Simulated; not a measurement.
Program: an electronic-structure code.

Input file:

```yaml
crystal:
  lattice:
    - [-2.989174, -5.1774, 0.0]
    - [4.48376, -2.5887, 0.0]
    - [0.0, 0.0, 5.849333]
  atoms:
    - { symbol: W, position: [0.76539564, 0.54680655, 0.03027194] }
    - { symbol: C, position: [0.47364871, 0.68130142, 0.20153928] }
    - { symbol: W, position: [0.7308029, 0.50714741, 0.4978304] }
    - { symbol: C, position: [0.47806075, 0.65977267, 0.77652198] }
    - { symbol: W, position: [0.49413679, -0.00214822, 0.00334677] }
    - { symbol: C, position: [0.21055881, 0.18423484, 0.23999793] }
    - { symbol: W, position: [0.49657977, -0.0199027, 0.49644167] }
    - { symbol: C, position: [0.21316203, 0.13211025, 0.72722401] }
    - { symbol: W, position: [0.23596585, 0.52787611, 0.01588193] }
    - { symbol: C, position: [-0.00189318, 0.66456469, 0.3176021] }
    - { symbol: W, position: [0.25274814, 0.48918289, 0.51900057] }
    - { symbol: C, position: [0.02800627, 0.67877578, 0.7826756] }
    - { symbol: W, position: [-0.00598619, 0.01682951, 0.00926828] }
    - { symbol: C, position: [0.73864246, 0.17447214, 0.24977158] }
    - { symbol: W, position: [0.00462832, 0.0104829, 0.49852561] }
    - { symbol: C, position: [0.74873355, 0.1517971, 0.69590073] }
basis:
  ecutwfc: 420.0
kpoints:
  mp_grid: { grid: [2, 2, 2] }
hamiltonian:
  xc: pbe
  dispersion: d3bj
  pseudopotentials: { kind: paw, paw: { folder: soft_1 } }
scf:
  occupations: { method: fermi_dirac, width: 0.24 }
  lower_state_search: "off"
  max_iter: 82
md:
  timestep: 1.5
  n_steps: 25
  ensemble: nvt_langevin
  initial_velocities: maxwell_boltzmann
  seed: 97427
  friction: 0.01
```

Command:

```bash
$ dft run input.yaml --threads 1 --pin off --max-ram 3072MiB --backend cpu --events-out ev --progress --plain --runs-dir out
```

Question: Does this input run?

Answer: The program refused the input.

```
Error: invalid value for `md.temperature`: is required — the nvt_* ensembles, npt_langevin and the maxwell_boltzmann velocity draw need a target temperature in K
```

Cost: the PBE-D3(BJ) dynamics run behind this (16 atoms in its input) lasted 0.02 s of wall time on one thread of Arm Neoverse V2. The host was shared with other jobs. The program was a development build.
